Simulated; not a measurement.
# MgAl2C2: a relaxation

The task: find the equilibrium cell of MgAl2C2.

Program: an electronic-structure code. Level of theory: DFT PBE, scalar-relativistic, plane waves, PAW. These are calculated values, not measurements.

## (1) The structure to begin with

Symmetry: P-3m1, No. 164, trigonal system. The conventional cell has a = 3.377 Å, b = 3.377 Å, c = 5.817 Å, α = 90.00°, β = 90.00°, γ = 120.00°. Mg (site symmetry -3m) is surrounded by 6 C at 2.49 Å. Around Al (site symmetry 3m) lie 4 C at 2.06 to 2.08 Å. C (site symmetry 3m) has 4 Al at 2.06 to 2.08 Å and 3 Mg at 2.49 Å as nearest neighbours.

Structure file:

```
Mg Al C
1.0
     3.37700    0.00000    0.00000
    -1.68850    2.92457    0.00000
     0.00000    0.00000    5.81700
Mg Al C
1 2 2
Cartesian
  0.0000 0.0000 0.0000
  0.0000 1.9497 2.1948
  1.6885 0.9749 3.6222
  0.0000 1.9497 4.2732
  1.6885 0.9749 1.5438
```

Source of the structure: the Crystallography Open Database.

## (2) A first look at the start

File input.yaml:

```yaml
crystal:
  lattice:
    - [3.3770009576, 0.0, 0.0]
    - [-1.6885004788, 2.9245686179, 0.0]
    - [0.0, 0.0, 5.817]
  atoms:
    - { symbol: Mg, position: [0.0, 0.0, 0.0] }
    - { symbol: Al, position: [0.3333333333, 0.6666666667, 0.3773] }
    - { symbol: Al, position: [0.6666666667, 0.3333333333, 0.6227] }
    - { symbol: C, position: [0.3333333333, 0.6666666667, 0.7346] }
    - { symbol: C, position: [0.6666666667, 0.3333333333, 0.2654] }
basis:
  ecutwfc: 420
kpoints:
  mp_grid: { grid: [6, 6, 4] }
hamiltonian:
  xc: pbe
scf:
  occupations: { method: gaussian, width: 0.1 }
output:
  forces: true
  stress: true
  eigenvalues: true
```

Run with:

```console
dft run input.yaml --threads 4 --pin off --max-ram 9216MiB --backend cpu --events-out ev --progress --plain --runs-dir out
```

The program printed, cut to the lines that bear on the results:

```text
[...]
SCF converged after 6 iterations
Free energy (F): -3500.499572 eV
[...]
E sigma→0 (E₀):  -3500.499572 eV
Fermi energy:    9.349407 eV
[...]
--- Forces (eV/Å), atoms counted from 1 ---
  atom   1  Mg     0.00000000     0.00000000     0.00000000
  atom   2  Al     0.00000000    -0.00000000    -3.06981438
  atom   3  Al     0.00000000     0.00000000     3.06981438
  atom   4  C      0.00000000    -0.00000000    -0.79149237
  atom   5  C     -0.00000000     0.00000000     0.79149237
[...]
--- Stress (GPa, compression-positive) ---
        4.058651       0.000000       0.000000
        0.000000       4.058651      -0.000000
        0.000000      -0.000000       1.089845
  P = ⅓ Tr σ = 3.0690 GPa (30.690 kbar)
--- Band table (eV; the first three rows and the last of 24) ---
  k-point 0: bands = ["-66.5694", "-33.3248", "-33.3178", "-33.3178", "-4.8709", "-2.1270", "2.0784", "7.5419", "7.5419", "8.0045", "8.5248", "8.5248", "11.8605", "13.1806", "15.1683", "15.1683"]
[...]
```

Run time: 0.52 s. Hardware: 4 threads of Arm Neoverse V1, shared host; peak memory 0.31 GiB.

The probe gives pressure 3.1 GPa, largest force 3.07 eV/Å, gap on this mesh 1.66 eV. With stress or forces this large, a rough relaxation on a coarse mesh goes ahead of the careful one.

## (3) Coarse relaxation

Changes to input.yaml since step 2:

```diff
@@ -23 +23,6 @@
   eigenvalues: true
+relax:
+  adjacent_minimum: "off"
+  f_tol: 0.05
+  max_steps: 80
+  cell: { stress_tol: 0.5 }
```

Run with:

```console
dft run input.yaml --threads 4 --pin off --max-ram 9216MiB --backend cpu --events-out ev --progress --plain --runs-dir out
```

The program printed:

```text
Warning: RAYON_NUM_THREADS=4 ignored (pool sized by the plan → 4); use --threads N
Engine: dft, aarch64-unknown-linux-gnu
Pseudopotentials: kind: paw
Pseudopotential: Mg, paw, valence charge 10, recommended cutoff 420 eV (normal), Mg.paw
Pseudopotential: Al, paw, valence charge 3, recommended cutoff 420 eV (normal), Al.paw
Pseudopotential: C, paw, valence charge 4, recommended cutoff 420 eV (normal), C.paw
Functional definition: PBE
  parameter kappa = 0.804
  parameter beta = 0.06672455060314922
  exchange = pbe_x(kappa = kappa, mu = beta*pi^2/3)
  correlation = pbe_c(beta = beta)
Crystal: 5 atoms, lattice volume = 57.450 Å³
Basis set: ecut = 420 eV, 1135 PW (Γ), exchange–correlation on 48×48×80 points (8 copies of the dense FFT grid, shifted against one another)
Bands: 17, of which v1, the nominal top of the filled ones, is band 12 counted from 1 (11 counted from 0)
Symmetry: 12 space group operations
Space group: P-3m1 (ITA 164), of the structure as read, at distance tolerance 3.9e-5 Å
k-points: 24 of 144
Non-local potential: Mg, projectors of the file, l = 0: 3, l = 1: 2, l = 2: 1
Non-local potential: Al, projectors of the file, l = 0: 2, l = 1: 2, l = 2: 1
Non-local potential: C, projectors of the file, l = 0: 2, l = 1: 2, l = 2: 1
PAW form: soft (Blöchl's): semilocal exchange-correlation on the pseudo side does not see the compensation charge
PAW one-centre angular grid: Mg, 110 points (default); XC on 64 Gauss nodes
PAW one-centre angular grid: Al, 110 points (default); XC on 64 Gauss nodes
PAW one-centre angular grid: C, 110 points (default); XC on 64 Gauss nodes
Initial density: superposition of atomic densities (neutral atoms: chi_scale 0, normalization atom), corrected by the library's trained network
Initial wavefunctions: pseudopotential atomic-orbital guess
Functional: x = pbe(κ = 0.804, μ = 0.2195149727645171), c = pbe(β = 0.06672455060314922)
SCF iter   1: F=—  HF=-3500.499731 eV  |F-HF|=—  |Δ(HF+E_count)|=         —  Δρ=1.60e-3  dr2=1.39e-3  ethr=1.77e-3  ⟨swp⟩=5.5  Hψ=2268  notcnv=0
preconditioner: auto → none  [insulator: Δε(μ)=1.639 eV  Ē_g=10.275 eV  σ=0.100 eV  W_gap=1.00  n_scr=10 (ndim 8)  ℏωp=19.6 eV  f_vac=0.000  D(μ)=0.00/eV (n_scr^D=0)  ε∞_Penn≈4.6]
SCF iter   2: F=—  HF=-3500.499620 eV  |F-HF|=—  |Δ(HF+E_count)|=   1.11e-4  Δρ=5.90e-4  dr2=9.82e-5  ethr=5.80e-6  ⟨swp⟩=2.8  Hψ=796  notcnv=0
SCF iter   3: F=—  HF=-3500.499550 eV  |F-HF|=—  |Δ(HF+E_count)|=   6.98e-5  Δρ=1.80e-4  dr2=8.08e-6  ethr=4.09e-7  ⟨swp⟩=2.0  Hψ=537  notcnv=0
SCF iter   4: F=—  HF=-3500.499571 eV  |F-HF|=—  |Δ(HF+E_count)|=   2.08e-5  Δρ=4.88e-5  dr2=2.34e-6  ethr=3.37e-8  ⟨swp⟩=2.0  Hψ=563  notcnv=0
SCF iter   5: F=—  HF=-3500.499572 eV  |F-HF|=—  |Δ(HF+E_count)|=   6.35e-7  Δρ=1.09e-5  dr2=1.27e-7  ethr=9.75e-9  ⟨swp⟩=2.0  Hψ=506  notcnv=0
SCF iter   6: F=-3500.499572 eV  HF=-3500.499572 eV  |F-HF|=1.93e-9  |Δ(HF+E_count)|=   3.15e-8  Δρ=2.01e-6  dr2=1.14e-9  ethr=4.17e-10  ⟨swp⟩=7.4  Hψ=1800  notcnv=0
SCF 1 converged in 6 iterations: F = -3500.499572 eV  dr2 = 1.14e-9
relax step   1: F+E_penalty+E_count = -3500.49957158 eV  Δ(F+E_penalty+E_count) = +0.000e0 eV  max|allowed force component| = 3.070e0 eV/Å  Δτ_max = 0.0000 Å  P = +3.069 GPa  Ω = 57.450 Å³  (6 SCF iters, dr2 threshold 1.00e-7 eV, accepted)
Crystal: 5 atoms, lattice volume = 57.102 Å³
Basis set: ecut = 420 eV, 1099 PW (Γ), exchange–correlation on 48×48×80 points (8 copies of the dense FFT grid, shifted against one another)
Initial density: handed on by an earlier stage of this run
Initial wavefunctions: those handed on with the density
iter 1 solved again at ethr=1.57e-4 eV; its pass at ethr=3.10e-3 eV (dr2=3.77e-2 eV) is discarded
SCF iter   1: F=—  HF=-3500.859204 eV  |F-HF|=—  |Δ(HF+E_count)|=         —  Δρ=6.58e-3  dr2=3.83e-2  ethr=1.57e-4  ⟨swp⟩=1.0  Hψ=2553  notcnv=0
preconditioner: auto → none  [insulator: Δε(μ)=1.820 eV  Ē_g=10.309 eV  σ=0.100 eV  W_gap=1.00  n_scr=10 (ndim 8)  ℏωp=19.7 eV  f_vac=0.000  D(μ)=0.00/eV (n_scr^D=0)  ε∞_Penn≈4.6]
SCF iter   2: F=—  HF=-3500.853124 eV  |F-HF|=—  |Δ(HF+E_count)|=   6.08e-3  Δρ=3.35e-3  dr2=1.19e-2  ethr=1.57e-4  ⟨swp⟩=2.0  Hψ=669  notcnv=0
SCF iter   3: F=—  HF=-3500.850451 eV  |F-HF|=—  |Δ(HF+E_count)|=   2.67e-3  Δρ=1.87e-3  dr2=1.02e-3  ethr=4.94e-5  ⟨swp⟩=2.0  Hψ=523  notcnv=0
SCF iter   4: F=—  HF=-3500.850557 eV  |F-HF|=—  |Δ(HF+E_count)|=   1.07e-4  Δρ=4.57e-4  dr2=8.94e-5  ethr=4.23e-6  ⟨swp⟩=2.4  Hψ=588  notcnv=0
SCF iter   5: F=—  HF=-3500.850589 eV  |F-HF|=—  |Δ(HF+E_count)|=   3.22e-5  Δρ=1.16e-4  dr2=3.74e-6  ethr=3.72e-7  ⟨swp⟩=2.0  Hψ=571  notcnv=0
SCF iter   6: F=-3500.850591 eV  HF=-3500.850591 eV  |F-HF|=4.35e-8  |Δ(HF+E_count)|=   1.59e-6  Δρ=1.38e-5  dr2=5.54e-8  ethr=2.08e-9  ⟨swp⟩=5.4  Hψ=1834  notcnv=0
SCF 2 converged in 6 iterations: F = -3500.850591 eV  dr2 = 5.54e-8
relax step   2: F+E_penalty+E_count = -3500.85059085 eV  Δ(F+E_penalty+E_count) = -3.510e-1 eV  max|allowed force component| = 1.110e0 eV/Å  Δτ_max = 0.1028 Å  P = +1.477 GPa  Ω = 57.102 Å³  energy of the carried Pulay correction = +4.351e-4 eV  (6 SCF iters, dr2 threshold 5.00e-7 eV, accepted)
Crystal: 5 atoms, lattice volume = 57.826 Å³
Basis set: ecut = 420 eV, 1123 PW (Γ), exchange–correlation on 48×48×80 points (8 copies of the dense FFT grid, shifted against one another)
iter 1 solved again at ethr=2.68e-5 eV; its pass at ethr=3.10e-3 eV (dr2=6.44e-3 eV) is discarded
SCF iter   1: F=—  HF=-3500.939813 eV  |F-HF|=—  |Δ(HF+E_count)|=         —  Δρ=3.78e-3  dr2=6.47e-3  ethr=2.68e-5  ⟨swp⟩=1.0  Hψ=2702  notcnv=0
preconditioner: auto → none  [insulator: Δε(μ)=1.764 eV  Ē_g=10.230 eV  σ=0.100 eV  W_gap=1.00  n_scr=10 (ndim 8)  ℏωp=19.5 eV  f_vac=0.000  D(μ)=0.00/eV (n_scr^D=0)  ε∞_Penn≈4.6]
SCF iter   2: F=—  HF=-3500.937996 eV  |F-HF|=—  |Δ(HF+E_count)|=   1.82e-3  Δρ=1.57e-3  dr2=9.84e-4  ethr=2.68e-5  ⟨swp⟩=2.0  Hψ=527  notcnv=0
SCF iter   3: F=—  HF=-3500.937785 eV  |F-HF|=—  |Δ(HF+E_count)|=   2.10e-4  Δρ=6.35e-4  dr2=1.89e-4  ethr=4.10e-6  ⟨swp⟩=2.1  Hψ=534  notcnv=0
SCF iter   4: F=—  HF=-3500.937791 eV  |F-HF|=—  |Δ(HF+E_count)|=   6.19e-6  Δρ=1.26e-4  dr2=2.31e-6  ethr=7.87e-7  ⟨swp⟩=2.0  Hψ=526  notcnv=0
iter 5 did not close the SCF: its close was put off for the readings that it lacked (scf_convergence_deferred on its scf_iter line)
SCF iter   5: F=-3500.937793 eV  HF=-3500.937793 eV  |F-HF|=5.65e-9  |Δ(HF+E_count)|=   1.54e-6  Δρ=1.20e-5  dr2=4.83e-8  ethr=9.61e-9  ⟨swp⟩=2.1  Hψ=559  notcnv=0
SCF iter   6: F=-3500.937793 eV  HF=-3500.937793 eV  |F-HF|=9.70e-10  |Δ(HF+E_count)|=   1.25e-8  Δρ=2.07e-6  dr2=1.37e-9  ethr=2.01e-10  ⟨swp⟩=2.2  Hψ=1301  notcnv=0
SCF 3 converged in 6 iterations: F = -3500.937793 eV  dr2 = 1.37e-9
relax step   3: F+E_penalty+E_count = -3500.93779299 eV  Δ(F+E_penalty+E_count) = -8.720e-2 eV  max|allowed force component| = 6.056e-1 eV/Å  Δτ_max = 0.0328 Å  P = +0.546 GPa  Ω = 57.826 Å³  energy of the carried Pulay correction = -4.664e-4 eV  (6 SCF iters, dr2 threshold 5.00e-7 eV, accepted)
Crystal: 5 atoms, lattice volume = 58.030 Å³
iter 1 solved again at ethr=7.22e-5 eV; its pass at ethr=3.10e-3 eV (dr2=1.73e-2 eV) is discarded
SCF iter   1: F=—  HF=-3500.990791 eV  |F-HF|=—  |Δ(HF+E_count)|=         —  Δρ=4.25e-3  dr2=1.74e-2  ethr=7.22e-5  ⟨swp⟩=1.0  Hψ=2682  notcnv=0
preconditioner: auto → none  [insulator: Δε(μ)=1.812 eV  Ē_g=10.189 eV  σ=0.100 eV  W_gap=1.00  n_scr=10 (ndim 8)  ℏωp=19.5 eV  f_vac=0.000  D(μ)=0.00/eV (n_scr^D=0)  ε∞_Penn≈4.7]
SCF iter   2: F=—  HF=-3500.986203 eV  |F-HF|=—  |Δ(HF+E_count)|=   4.59e-3  Δρ=1.65e-3  dr2=3.67e-3  ethr=7.22e-5  ⟨swp⟩=2.0  Hψ=586  notcnv=0
SCF iter   3: F=—  HF=-3500.985287 eV  |F-HF|=—  |Δ(HF+E_count)|=   9.16e-4  Δρ=8.81e-4  dr2=3.09e-4  ethr=1.53e-5  ⟨swp⟩=2.0  Hψ=519  notcnv=0
SCF iter   4: F=—  HF=-3500.985101 eV  |F-HF|=—  |Δ(HF+E_count)|=   1.86e-4  Δρ=2.06e-4  dr2=1.33e-5  ethr=1.29e-6  ⟨swp⟩=2.4  Hψ=582  notcnv=0
iter 5 did not close the SCF: its close was put off for the readings that it lacked (scf_convergence_deferred on its scf_iter line)
SCF iter   5: F=-3500.985099 eV  HF=-3500.985099 eV  |F-HF|=8.36e-8  |Δ(HF+E_count)|=   2.43e-6  Δρ=2.33e-5  dr2=2.02e-7  ethr=5.55e-8  ⟨swp⟩=2.5  Hψ=604  notcnv=0
SCF iter   6: F=-3500.985099 eV  HF=-3500.985099 eV  |F-HF|=6.95e-10  |Δ(HF+E_count)|=   2.55e-8  Δρ=2.72e-6  dr2=2.97e-9  ethr=8.43e-10  ⟨swp⟩=3.0  Hψ=1413  notcnv=0
SCF 4 converged in 6 iterations: F = -3500.985099 eV  dr2 = 2.97e-9
relax step   4: F+E_penalty+E_count = -3500.98509872 eV  Δ(F+E_penalty+E_count) = -4.731e-2 eV  max|allowed force component| = 1.771e-1 eV/Å  Δτ_max = 0.0266 Å  P = +0.144 GPa  Ω = 58.030 Å³  energy of the carried Pulay correction = -7.186e-4 eV  (6 SCF iters, dr2 threshold 5.00e-7 eV, accepted)
Crystal: 5 atoms, lattice volume = 57.965 Å³
iter 1 solved again at ethr=3.41e-5 eV; its pass at ethr=3.10e-3 eV (dr2=8.18e-3 eV) is discarded
SCF iter   1: F=—  HF=-3500.993285 eV  |F-HF|=—  |Δ(HF+E_count)|=         —  Δρ=2.63e-3  dr2=9.06e-3  ethr=3.41e-5  ⟨swp⟩=1.0  Hψ=2141  notcnv=0
preconditioner: auto → none  [insulator: Δε(μ)=1.838 eV  Ē_g=10.192 eV  σ=0.100 eV  W_gap=1.00  n_scr=10 (ndim 8)  ℏωp=19.5 eV  f_vac=0.000  D(μ)=0.00/eV (n_scr^D=0)  ε∞_Penn≈4.7]
SCF iter   2: F=—  HF=-3500.991264 eV  |F-HF|=—  |Δ(HF+E_count)|=   2.02e-3  Δρ=1.01e-3  dr2=2.13e-3  ethr=3.41e-5  ⟨swp⟩=2.0  Hψ=551  notcnv=0
SCF iter   3: F=—  HF=-3500.990748 eV  |F-HF|=—  |Δ(HF+E_count)|=   5.16e-4  Δρ=5.50e-4  dr2=8.89e-5  ethr=8.89e-6  ⟨swp⟩=2.0  Hψ=518  notcnv=0
SCF iter   4: F=—  HF=-3500.990604 eV  |F-HF|=—  |Δ(HF+E_count)|=   1.44e-4  Δρ=7.52e-5  dr2=9.42e-7  ethr=3.70e-7  ⟨swp⟩=2.0  Hψ=582  notcnv=0
iter 5 did not close the SCF: its close was put off for the readings that it lacked (scf_convergence_deferred on its scf_iter line)
SCF iter   5: F=-3500.990605 eV  HF=-3500.990605 eV  |F-HF|=2.09e-8  |Δ(HF+E_count)|=   6.23e-7  Δρ=8.36e-6  dr2=3.77e-8  ethr=3.93e-9  ⟨swp⟩=2.5  Hψ=580  notcnv=0
SCF iter   6: F=-3500.990605 eV  HF=-3500.990605 eV  |F-HF|=1.55e-10  |Δ(HF+E_count)|=   5.81e-9  Δρ=1.39e-6  dr2=7.53e-10  ethr=1.57e-10  ⟨swp⟩=2.0  Hψ=1220  notcnv=0
SCF 5 converged in 6 iterations: F = -3500.990605 eV  dr2 = 7.53e-10
relax step   5: F+E_penalty+E_count = -3500.99060469 eV  Δ(F+E_penalty+E_count) = -5.506e-3 eV  max|allowed force component| = 1.882e-2 eV/Å  Δτ_max = 0.0168 Å  P = +0.011 GPa  Ω = 57.965 Å³  energy of the carried Pulay correction = -6.381e-4 eV  (6 SCF iters, dr2 threshold 5.00e-7 eV, accepted)
Initial wavefunctions: pseudopotential atomic-orbital guess (no wavefunctions were taken with the density)
iter 1 solved again at ethr=1.92e-8 eV; its pass at ethr=3.10e-3 eV (dr2=4.62e-6 eV) is discarded
SCF iter   1: F=—  HF=-3500.991336 eV  |F-HF|=—  |Δ(HF+E_count)|=         —  Δρ=3.19e-5  dr2=8.35e-8  ethr=1.92e-8  ⟨swp⟩=3.0  Hψ=3371  notcnv=0
preconditioner: auto → none  [insulator: Δε(μ)=1.838 eV  Ē_g=10.196 eV  σ=0.100 eV  W_gap=1.00  n_scr=10 (ndim 8)  ℏωp=19.5 eV  f_vac=0.000  D(μ)=0.00/eV (n_scr^D=0)  ε∞_Penn≈4.7]
SCF iter   2: F=—  HF=-3500.991210 eV  |F-HF|=—  |Δ(HF+E_count)|=   1.26e-4  Δρ=1.57e-5  dr2=1.84e-8  ethr=3.48e-10  ⟨swp⟩=2.0  Hψ=659  notcnv=0
iter 3 did not close the SCF: its close was put off for the readings that it lacked (scf_convergence_deferred on its scf_iter line)
SCF iter   3: F=-3500.991210 eV  HF=-3500.991210 eV  |F-HF|=4.09e-8  |Δ(HF+E_count)|=   2.14e-7  Δρ=6.45e-6  dr2=4.45e-9  ethr=7.68e-11  ⟨swp⟩=2.2  Hψ=546  notcnv=0
iter 4 did not close the SCF: its close was put off for the readings that it lacked (scf_convergence_deferred on its scf_iter line)
SCF iter   4: F=-3500.991210 eV  HF=-3500.991210 eV  |F-HF|=8.64e-12  |Δ(HF+E_count)|=   4.16e-8  Δρ=1.39e-6  dr2=1.62e-9  ethr=1.85e-11  ⟨swp⟩=2.0  Hψ=573  notcnv=0
iter 5 did not close the SCF: its close was put off for the readings that it lacked (scf_convergence_deferred on its scf_iter line)
SCF iter   5: F=-3500.991210 eV  HF=-3500.991210 eV  |F-HF|=6.37e-12  |Δ(HF+E_count)|=  9.59e-10  Δρ=2.18e-7  dr2=1.35e-11  ethr=6.74e-12  ⟨swp⟩=2.0  Hψ=522  notcnv=0
SCF iter   6: F=-3500.991210 eV  HF=-3500.991210 eV  |F-HF|=9.09e-13  |Δ(HF+E_count)|=  1.00e-11  Δρ=1.85e-8  dr2=6.75e-14  ethr=1.00e-12  ⟨swp⟩=1.4  Hψ=935  notcnv=0
SCF 6 converged in 6 iterations: F = -3500.991210 eV  dr2 = 6.75e-14
relax step   6: F+E_penalty+E_count = -3500.99121038 eV  Δ(F+E_penalty+E_count) = -6.057e-4 eV  max|allowed force component| = 1.884e-2 eV/Å  Δτ_max = 0.0000 Å  P = +0.035 GPa  Ω = 57.965 Å³  stress off target by 2.08e-1 GPa  SCF on the basis re-selected at this cell (its energy is not comparable with the rows above)  (6 SCF iters)
basis re-selected at this cell: Δ(F+E_penalty+E_count) = -6.057e-4 eV, ΔP = +0.023 GPa vs the last step (what re-selecting the basis moved, of the pressure what is left beyond the Pulay correction that the steps carried, after the strain that the cell walked since its last selection, with what the two solves' SCF thresholds leave and, on support functions, any second-order correction that the steps lacked; it is no measure of the basis error at this ecutwfc). This SCF's stress stands 2.08e-1 GPa from its target on what of the cell is left free (relax.cell.stress_tol is 5.00e-1 GPa) and its largest allowed force component is 1.88e-2 eV/Å (relax.f_tol is 5.00e-2 eV/Å): within both
SCF converged after 6 iterations
Free energy (F): -3500.991210 eV
Harris-Foulkes:  -3500.991210 eV  (|F-HF|=9.09e-13)
Internal energy: -3500.991210 eV  (E = F + TS)
E sigma→0 (E₀):  -3500.991210 eV
Fermi energy:    9.401308 eV
--- Per-component energies (eV) ---
  E_band       = -278.005100
  E_kinetic    = 305.234464
  E_local      = -1839.498548  (includes V_loc(G=0)·N_el)
  E_nonlocal   = 168.227309
  E_hartree    = 677.509886
  E_xc         = -207.895599
  E_vxc        = -218.832139  (∫ρ·V_xc dr)
  E_paw        = -1425.395533  (= ΣΔE_a)
  E_vpaw       = -48.155961  (= ΣTr[D̂ρ^β])
  E_aug_tail   = 0.000004  (compensation charges beyond the density's cutoff)
  E_ewald      = -1179.173192
  E_smearing   = -0.000000  (= −TS)
  E_closure    = 0.000000  (closes the sum)
  Σ components = -3500.991210   (vs F -3500.991210, Δ=0.00e0)
--- Forces (eV/Å), atoms counted from 1 ---
  atom   1  Mg     0.00000000     0.00000000     0.00000000
  atom   2  Al     0.00000000     0.00000000    -0.01883804
  atom   3  Al    -0.00000000    -0.00000000     0.01883804
  atom   4  C     -0.00000000    -0.00000000    -0.01195757
  atom   5  C      0.00000000     0.00000000     0.01195757
  max |Σ_I F_I| component: 4.16e-17 eV/Å
--- Stress (GPa, compression-positive) ---
       -0.051910       0.000000      -0.000000
        0.000000      -0.051910      -0.000000
       -0.000000      -0.000000       0.207743
  P = ⅓ Tr σ = 0.0346 GPa (0.346 kbar)
--- Band table (eV; the first three rows and the last of 24) ---
  k-point 0: bands = ["-66.7572", "-33.5162", "-33.5051", "-33.5051", "-4.6916", "-2.1831", "2.0982", "7.4233", "7.4233", "8.2729", "8.3018", "8.3018", "11.7001", "12.9405", "15.1215", "15.1215", "15.3232"]
  k-point 1: bands = ["-66.7572", "-33.5162", "-33.5051", "-33.5051", "-4.5474", "-2.5939", "2.9313", "7.0070", "7.4952", "7.4952", "8.2124", "8.2124", "12.3788", "13.3486", "15.0260", "15.0598", "15.0598"]
  k-point 2: bands = ["-66.7572", "-33.5162", "-33.5051", "-33.5051", "-4.3481", "-3.0113", "4.4579", "5.2156", "7.5914", "7.5914", "8.0989", "8.0989", "12.8121", "13.7323", "15.0219", "15.0606", "15.0606"]
  k-point 23: bands = ["-66.7564", "-33.5141", "-33.5141", "-33.5140", "-1.4219", "-1.4219", "3.0393", "3.0393", "3.3533", "4.4481", "7.4138", "7.4138", "11.9814", "11.9814", "12.8149", "14.6214", "16.2291"]
--- Relaxed structure (5 steps of the walk, 5 accepted, 1 SCFs on fresh bases) ---
  F+E_penalty+E_count = -3500.99121038 eV   max|allowed force component| = 1.884e-2 eV/Å   (the final SCF, on the basis selected at the relaxed cell)
  cell:  # Å, volume = 57.9647 Å³
    - [3.392144660942679, 8.652476886872153e-33, 6.7421897819783025e-34]
    - [-1.6960723304713394, 2.937683449688111, 4.816091301281853e-19]
    - [-7.742435463515833e-34, 9.5792599729598e-19, 5.816799142477042]
  atoms:
    - { symbol: Mg, position: [2.692786398350615e-33, 1.0262165885393703e-34, 3.578594071122862e-19] }
    - { symbol: Al, position: [0.33333333333333337, 0.6666666666666667, 0.35022851262285504] }
    - { symbol: Al, position: [0.6666666666666667, 0.33333333333333337, 0.6497714873771452] }
    - { symbol: C, position: [0.33333333333333337, 0.6666666666666667, 0.729971904476488] }
    - { symbol: C, position: [0.6666666666666667, 0.33333333333333337, 0.2700280955235122] }
```

Run time: 3.3 s. Hardware: 4 threads of Arm Neoverse V1, shared host; peak memory 0.34 GiB.

The steps of the relaxation:

| step | E - E(step 1) (eV/cell) | largest force component (eV/Å) | pressure (GPa) | volume (Å³) |
| --- | --- | --- | --- | --- |
| 1 | 0.0000 | 3.0698 | 3.07 | 57.45 |
| 2 | -0.3510 | 1.1100 | 1.48 | 57.10 |
| 3 | -0.4382 | 0.6056 | 0.55 | 57.83 |
| 4 | -0.4855 | 0.1771 | 0.14 | 58.03 |
| 5 | -0.4910 | 0.0188 | 0.01 | 57.96 |
| 6 | -0.4916 | 0.0188 | 0.03 | 57.96 |

Step 1 is the start. Step 6 repeats the geometry before it on a plane-wave basis chosen anew for that cell, so its energy need not be comparable with the rows above.

|  | before | after | change |
| --- | --- | --- | --- |
| a (Å) | 3.377 | 3.392 | +0.4 % |
| b (Å) | 3.377 | 3.392 | +0.4 % |
| c (Å) | 5.817 | 5.817 | 0.0 % |
| volume (Å³/atom) | 11.49 | 11.59 | +0.9 % |
| shortest distance (Å) | 2.055 | 2.013 | -2.1 % |
| space group (0.01 Å) | P-3m1 | P-3m1 | same |

The run keeps the 12 symmetry operations of the start, so it could not have lowered the symmetry.

[end of part 1 of 2]
